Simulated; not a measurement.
# HfTeS (P1): convergence with ecutrho ratio

Aim: find how far ecutrho ratio must go before the results for HfTeS settle, at PBEsol. This setting moves, with any that are tied to it; all else stays.

Everything below comes from runs of the program. Logs are shortened: lines on timing, memory, paths and dates and some standing lists are left out, and cuts for length are marked.

## (1) The cell of the first run

The typed cell holds 3 atoms: a = 3.815 Å, b = 3.815 Å, c = 6.606 Å, α = 90.00°, β = 90.00°, γ = 120.00°.

The cell comes from a database or a generator and needn't be the stable form of this composition.

The cell isn't the ideal one: atoms moved at random, drawn with an rms of 0.05 Å.

## (2) With ecutrho ratio 4

The input, input.yaml:

```yaml
crystal:
  lattice:
    - [3.8153823525, 0.0, 0.0]
    - [-1.9076911762, 3.3042180424, 0.0]
    - [0.0, 0.0, 6.6061161862]
  atoms:
    - { symbol: Hf, position: [0.331261, 0.663736, 0.027464] }
    - { symbol: Te, position: [0.010875, 0.022826, 0.751313] }
    - { symbol: S, position: [0.674822, 0.324564, 0.224225] }
hamiltonian:
  xc: pbesol
  pseudopotentials: { kind: paw }
kpoints:
  mp_grid: { grid: [6, 6, 3] }
scf:
  occupations: { method: gaussian, width: 0.05 }
output:
  forces: true
  stress: true
  eigenvalues: true
basis:
  ecutrho_ratio: 4
```

Potentials or basis: built-in PAW.

Command:

```
$ dft run input.yaml --threads 2 --pin off --max-ram 5632MiB --backend cpu --events-out ev --progress --plain --runs-dir out
```

Output:

```text
Warning: RAYON_NUM_THREADS=2 ignored (pool sized by the plan → 2); use --threads N
Engine: dft, aarch64-unknown-linux-gnu
Pseudopotentials: kind: paw
Pseudopotential: Hf, paw, valence charge 26, recommended cutoff 420 eV (normal), Hf.paw
Pseudopotential: Te, paw, valence charge 16, recommended cutoff 420 eV (normal), Te.paw
Pseudopotential: S, paw, valence charge 6, recommended cutoff 420 eV (normal), S.paw
Functional definition: PBEsol
  exchange = pbesol_x
  correlation = pbesol_c
Crystal: 3 atoms, lattice volume = 83.282 Å³
Basis set: ecut = 420 eV, 1631 PW (Γ), exchange–correlation on 54×54×90 points (8 copies of the dense FFT grid, shifted against one another)
Bands: 29, of which v1, the nominal top of the filled ones, is band 24 counted from 1 (23 counted from 0)
Symmetry: 1 space group operations
Space group: P1 (ITA 1), of the structure as read, at distance tolerance 4.4e-5 Å
k-points: 56 of 108 (time reversal used)
Non-local potential: Hf, projectors of the file, l = 0: 3, l = 1: 2, l = 2: 2, l = 3: 3
Non-local potential: Te, projectors of the file, l = 0: 2, l = 1: 2, l = 2: 2, l = 3: 2
Non-local potential: S, projectors of the file, l = 0: 2, l = 1: 2, l = 2: 2
PAW form: soft (Blöchl's): semilocal exchange-correlation on the pseudo side does not see the compensation charge
PAW frozen core: Hf, regenerated for the run's functional, and the local potential with it (the file was generated under x = pbe(κ = 0.804, μ = 0.2195149727645171), c = pbe(β = 0.06672455060314922))
PAW frozen core: Te, regenerated for the run's functional, and the local potential with it (the file was generated under x = pbe(κ = 0.804, μ = 0.2195149727645171), c = pbe(β = 0.06672455060314922))
PAW frozen core: S, regenerated for the run's functional, and the local potential with it (the file was generated under x = pbe(κ = 0.804, μ = 0.2195149727645171), c = pbe(β = 0.06672455060314922))
PAW one-centre angular grid: Hf, 590 points (default); XC on 64 Gauss nodes
PAW one-centre angular grid: Te, 590 points (default); XC on 64 Gauss nodes
PAW one-centre angular grid: S, 110 points (default); XC on 64 Gauss nodes
Initial density: superposition of atomic densities (neutral atoms: chi_scale 0, normalization atom), corrected by the library's trained network
Initial wavefunctions: pseudopotential atomic-orbital guess
Functional: x = pbesol(κ = 0.804, μ = 0.12345679012345678), c = pbesol(β = 0.046)
SCF iter   1: F=—  HF=-23387.912576 eV  |F-HF|=—  |Δ(HF+E_count)|=         —  Δρ=5.24e-3  dr2=5.42e-2  ethr=1.77e-3  ⟨swp⟩=6.0  Hψ=6643  notcnv=0
preconditioner: auto → LDOS  [metal: Δε(μ)=0.016 eV  Ē_g=11.523 eV  σ=0.050 eV  W_gap=0.17  n_scr=22 (ndim 8)  ℏωp=22.3 eV  f_vac=0.128  D(μ)=1.62/eV (n_scr^D=2)  β→1.0]
SCF iter   2: F=—  HF=-23387.902645 eV  |F-HF|=—  |Δ(HF+E_count)|=   9.93e-3  Δρ=2.40e-3  dr2=6.62e-3  ethr=1.13e-4  ⟨swp⟩=2.1  Hψ=2699  notcnv=0  defer=42
SCF iter   3: F=—  HF=-23387.901221 eV  |F-HF|=—  |Δ(HF+E_count)|=   1.42e-3  Δρ=8.39e-4  dr2=1.20e-3  ethr=1.38e-5  ⟨swp⟩=2.0  Hψ=3107  notcnv=0  defer=42
SCF iter   4: F=—  HF=-23387.900946 eV  |F-HF|=—  |Δ(HF+E_count)|=   2.75e-4  Δρ=3.15e-4  dr2=1.59e-4  ethr=2.51e-6  ⟨swp⟩=2.0  Hψ=2759  notcnv=0  defer=42
SCF iter   5: F=—  HF=-23387.900912 eV  |F-HF|=—  |Δ(HF+E_count)|=   3.43e-5  Δρ=7.39e-5  dr2=4.54e-6  ethr=3.30e-7  ⟨swp⟩=2.1  Hψ=2450  notcnv=0  defer=42
SCF iter   6: F=—  HF=-23387.900931 eV  |F-HF|=—  |Δ(HF+E_count)|=   1.98e-5  Δρ=2.87e-5  dr2=6.82e-7  ethr=9.46e-9  ⟨swp⟩=2.1  Hψ=2927  notcnv=0  defer=42
SCF iter   7: F=-23387.900931 eV  HF=-23387.900931 eV  |F-HF|=5.42e-9  |Δ(HF+E_count)|=   6.32e-8  Δρ=1.05e-5  dr2=6.91e-8  ethr=2.08e-10  ⟨swp⟩=6.9  Hψ=8084  notcnv=0
SCF 1 converged in 7 iterations: F = -23387.900931 eV  dr2 = 6.91e-8
SCF converged after 7 iterations
Free energy (F): -23387.900931 eV
Harris-Foulkes:  -23387.900931 eV  (|F-HF|=5.42e-9)
Internal energy: -23387.898970 eV  (E = F + TS)
E sigma→0 (E₀):  -23387.899950 eV
Entropy (-TS):   -0.001962 eV (-0.654 meV/atom)
Fermi energy:    9.961519 eV
--- Per-component energies (eV) ---
  E_band       = -470.955324
  E_kinetic    = 708.560096
  E_local      = -9720.424835  (includes V_loc(G=0)·N_el)
  E_nonlocal   = -1517.581623
  E_hartree    = 4739.102421
  E_xc         = -516.464368
  E_vxc        = -456.571342  (∫ρ·V_xc dr)
  E_paw        = -11975.219255  (= ΣΔE_a)
  E_vpaw       = 1036.853454  (= ΣTr[D̂ρ^β])
  E_aug_tail   = -0.000178  (compensation charges beyond the density's cutoff)
  E_ewald      = -5107.559083
  E_core_change = 1.687856  (= ΣΔE_core)
  E_smearing   = -0.001962  (= −TS)
  E_closure    = -0.000000  (closes the sum)
  Σ components = -23387.900931   (vs F -23387.900931, Δ=0.00e0)
--- Forces (eV/Å), atoms counted from 1 ---
  atom   1  Hf     0.09757761     0.06180276     0.61885871
  atom   2  Te     0.10072015    -0.31487958    -0.43078274
  atom   3  S     -0.19826224     0.25309485    -0.18798731
  max |Σ_I F_I| component: 8.87e-5 eV/Å
--- Stress (GPa, compression-positive) ---
       -2.749537       0.338034      -0.835093
        0.338033      -1.214570       1.712313
       -0.835093       1.712313       0.491325
  P = ⅓ Tr σ = -1.1576 GPa (-11.576 kbar)
--- Band table (eV; the first three rows and the last of 56) ---
  k-point 0: bands = ["-53.0901", "-26.4069", "-26.4009", "-26.3741", "-26.3724", "-26.3568", "-21.7468", "-21.7025", "-21.6925", "-3.7820", "-3.0716", "-3.0495", "-3.0492", "-3.0464", "-3.0431", "-3.0375", "-3.0204", "-1.5098", "4.5184", "6.2115", "6.2825", "8.8601", "9.9354", "10.0231", "10.6502", "10.7546", "11.2578", "13.1321", "14.1010"]
  k-point 1: bands = ["-53.0901", "-26.4069", "-26.4009", "-26.3741", "-26.3724", "-26.3568", "-21.7468", "-21.7025", "-21.6925", "-3.7399", "-3.0715", "-3.0494", "-3.0491", "-3.0463", "-3.0430", "-3.0373", "-3.0093", "-1.6417", "5.0816", "6.2187", "6.2944", "7.7362", "9.8837", "9.9534", "10.6366", "10.7386", "11.5081", "13.8210", "14.3386"]
  k-point 2: bands = ["-53.0893", "-26.4054", "-26.4011", "-26.3747", "-26.3725", "-26.3556", "-21.7403", "-21.7227", "-21.7083", "-3.6036", "-3.0700", "-3.0547", "-3.0501", "-3.0474", "-3.0431", "-3.0416", "-2.9697", "-1.4087", "4.8462", "5.8566", "6.3616", "8.0000", "8.9480", "9.2139", "10.5869", "11.6183", "11.7406", "13.3823", "13.9740"]
  k-point 55: bands = ["-53.0871", "-26.4074", "-26.3930", "-26.3755", "-26.3744", "-26.3534", "-21.8170", "-21.7229", "-21.7156", "-3.2326", "-3.0645", "-3.0601", "-3.0551", "-3.0460", "-3.0401", "-3.0351", "-2.7926", "-0.6989", "4.2341", "5.5851", "6.3218", "6.7064", "8.0188", "8.5937", "10.0572", "12.3546", "12.4058", "13.5138", "14.3192"]
```

Run time: 7.2 s. Hardware: 2 threads of Arm Neoverse V1, shared host; peak memory 0.4 GiB.

What came out:

```
Free energy            : -23387.9009 eV
Pressure               : -1.2 GPa
Largest force          : 0.630 eV/Å
Band gap on the k mesh : none (metal or under the smearing width)
```

## (3) With ecutrho ratio 5

input.yaml, as its differences from that of step 2:

```diff
@@ -21,2 +21,2 @@
 basis:
-  ecutrho_ratio: 4
+  ecutrho_ratio: 5
```

Potentials or basis: built-in PAW.

Command:

```
$ dft run input.yaml --threads 2 --pin off --max-ram 5632MiB --backend cpu --events-out ev --progress --plain --runs-dir out
```

Run time: 7.1 s. Hardware: 2 threads of Arm Neoverse V1, shared host; peak memory 0.41 GiB.

Results:

```yaml
Free_energy: -23387.9009 eV
Pressure: -1.2 GPa
Largest_force: 0.630 eV/Å
Band_gap_on_the_k_mesh: none (metal or under the smearing width)
```

## (4) With ecutrho ratio 6

input.yaml, as its differences from that of step 3:

```diff
@@ -21,2 +21,2 @@
 basis:
-  ecutrho_ratio: 5
+  ecutrho_ratio: 6
```

Command:

```
$ dft run input.yaml --threads 2 --pin off --max-ram 5632MiB --backend cpu --events-out ev --progress --plain --runs-dir out
```

Wall time 7.2 s (2 threads of Arm Neoverse V1, shared host); peak memory 0.42 GiB.

Results:

| Property | Result |
| --- | --- |
| Free energy | -23387.9009 eV |
| Pressure | -1.2 GPa |
| Largest force | 0.630 eV/Å |
| Band gap on the k mesh | none (metal or under the smearing width) |

## (5) With ecutrho ratio 8

input.yaml, as its differences from that of step 4:

```diff
@@ -21,2 +21,2 @@
 basis:
-  ecutrho_ratio: 6
+  ecutrho_ratio: 8
```

Command:

```
$ dft run input.yaml --threads 2 --pin off --max-ram 5632MiB --backend cpu --events-out ev --progress --plain --runs-dir out
```

Run time: 7.3 s. Hardware: 2 threads of Arm Neoverse V1, shared host; peak memory 0.45 GiB.

Results (log left out):

```
Free energy            : -23387.9009 eV
Pressure               : -1.2 GPa
Largest force          : 0.630 eV/Å
Band gap on the k mesh : none (metal or under the smearing width)
```

## (6) With ecutrho ratio 10

input.yaml, as its differences from that of step 5:

```diff
@@ -21,2 +21,2 @@
 basis:
-  ecutrho_ratio: 8
+  ecutrho_ratio: 10
```

Potentials or basis: built-in PAW.

Command:

```
$ dft run input.yaml --threads 2 --pin off --max-ram 5632MiB --backend cpu --events-out ev --progress --plain --runs-dir out
```

Run time: 7.5 s. Hardware: 2 threads of Arm Neoverse V1, shared host; peak memory 0.5 GiB.

The run converged. Its results:

- Free energy: -23387.9009 eV
- Pressure: -1.2 GPa
- Largest force: 0.630 eV/Å
- Band gap on the k mesh: none (metal or under the smearing width)

## (7) With ecutrho ratio 12

input.yaml, as its differences from that of step 6:

```diff
@@ -21,2 +21,2 @@
 basis:
-  ecutrho_ratio: 10
+  ecutrho_ratio: 12
```

Command:

```
$ dft run input.yaml --threads 2 --pin off --max-ram 5632MiB --backend cpu --events-out ev --progress --plain --runs-dir out
```

It took 7.7 s on 2 threads of Arm Neoverse V1, shared host; peak memory 0.53 GiB.

It converged, with:

| Property | Result |
| --- | --- |
| Free energy | -23387.9009 eV |
| Pressure | -1.2 GPa |
| Largest force | 0.630 eV/Å |
| Band gap on the k mesh | none (metal or under the smearing width) |

## (8) Summary

```tsv
ecutrho ratio	energy less the tightest run, at zero smearing (meV/atom)	SCF cycles	CPU time (s)	peak memory (GiB)
4	0.00	7	14	0.4
5	0.00	7	14	0.41
6	0.00	7	14	0.42
8	0.00	7	14	0.45
10	0.00	7	15	0.5
12	0.00	7	15	0.53
```

Against the tightest run, the energy stays within 1 meV/atom from 4 on. The tightest run that finished is the yardstick and may itself not be fully converged.

Caveats: the PAW data sets come from PBE, with cores solved anew for the run's functional, which leaves a small shift of forces and pressure.
